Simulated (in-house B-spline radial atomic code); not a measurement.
**Zn²⁺: ionisation energy by several methods**

How far do functionals differ on the ionisation energy of Zn²⁺? Each run solves Zn²⁺ and then the next ion ([Ar] 3d9).

Method: Dirac-Coulomb, several functionals; spherical all-electron atom at the radial basis limit. Code: in-house B-spline radial atomic code version 1.

## 1. What is computed

```
element       : zinc (Z = 30)
charge        : +2
electrons     : 28
configuration : [Ar] 3d10
nucleus       : Fermi, rms radius 3.928 fm
```

Outer shells as boxes (Hund's rule):

[Ar] 3d10
```
[Ar] core
3d [↑↓][↑↓][↑↓][↑↓][↑↓]
```

## 2. PW91, a GGA

Settings of the run:

```ini
Z = 30
electrons = 28.0
configuration = [Ar] 3d10
hamiltonian = dirac
method = pw91,pw91
spin_polarised = False
nucleus = fermi
rms_radius = 3.9283
mass_number = 64
atomic_mass = 63.929141776
speed_of_light = 137.035999084
```

## 3. PBE, a GGA

Changes to the settings of step 2:

```diff
@@ -4,3 +4,3 @@
 hamiltonian = dirac
-method = pw91,pw91
+method = pbe,pbe
 spin_polarised = False
```

## 4. LDA (VWN5)

Changes to the settings of step 3:

```diff
@@ -4,3 +4,3 @@
 hamiltonian = dirac
-method = pbe,pbe
+method = lda,vwn
 spin_polarised = False
```

## 5. AM05, a GGA

Changes to the settings of step 4:

```diff
@@ -4,3 +4,3 @@
 hamiltonian = dirac
-method = lda,vwn
+method = am05
 spin_polarised = False
```

## 6. BP86, a GGA

Changes to the settings of step 5:

```diff
@@ -4,3 +4,3 @@
 hamiltonian = dirac
-method = am05
+method = b88,p86
 spin_polarised = False
```

## 7. OLYP, a GGA

Changes to the settings of step 6:

```diff
@@ -4,3 +4,3 @@
 hamiltonian = dirac
-method = b88,p86
+method = optx,lyp
 spin_polarised = False
```

**Question.** The tabulated ionisation energy is 39.7233 ± 0.00012 eV (measured; NIST Atomic Spectra Database). What does each method give, and which comes nearest?

The runs gave:

| method | rung | total energy (hartree) | ΔSCF (eV) | with Breit, QED, recoil (eV) | −ε highest (eV) | corrected ΔSCF less tabulated (eV) |
| --- | --- | --- | --- | --- | --- | --- |
| LDA (VWN5) | LDA | -1792.3252 | 40.904 | 40.910 | 31.085 (3d5/2) | +1.187 |
| PW91 | GGA | -1795.4585 | 40.652 | 40.659 | 30.821 (3d5/2) | +0.936 |
| PBE | GGA | -1795.0342 | 40.534 | 40.541 | 30.709 (3d5/2) | +0.817 |
| AM05 | GGA | -1792.5007 | 40.526 | 40.533 | 30.700 (3d5/2) | +0.809 |
| BP86 | GGA | -1795.5654 | 40.608 | 40.615 | 30.796 (3d5/2) | +0.892 |
| OLYP | GGA | -1795.8306 | 40.675 | 40.683 | 30.768 (3d5/2) | +0.959 |

The tabulated ionisation energy is 39.7233 ± 0.00012 eV (measured; NIST Atomic Spectra Database). AM05 comes nearest (+0.809 eV) and LDA (VWN5) is farthest (+1.187 eV, 3.0 %). All methods miss on the same side by much the same amount, which points to something that they share. PBE is off by +0.817 eV. Open shells are averaged (over orientations, and over spins where the run is restricted), while tables refer to the lowest levels. For the semilocal functionals minus the highest level recovers only 76 % of their own ΔSCF value, a mark of self-interaction.

Members of this set that are not shown: 4 used exact exchange with fractional occupations of an open shell, which is unsound here.

**Sources of the measured values.**

NIST Atomic Spectra Database reports: ionisation energy of Zn²⁺ 39.7233 eV.

Time and hardware: 6 timed runs behind this took 1.3 to 1.6 s of wall time each (median 1.5 s), on one thread (processor not recorded).
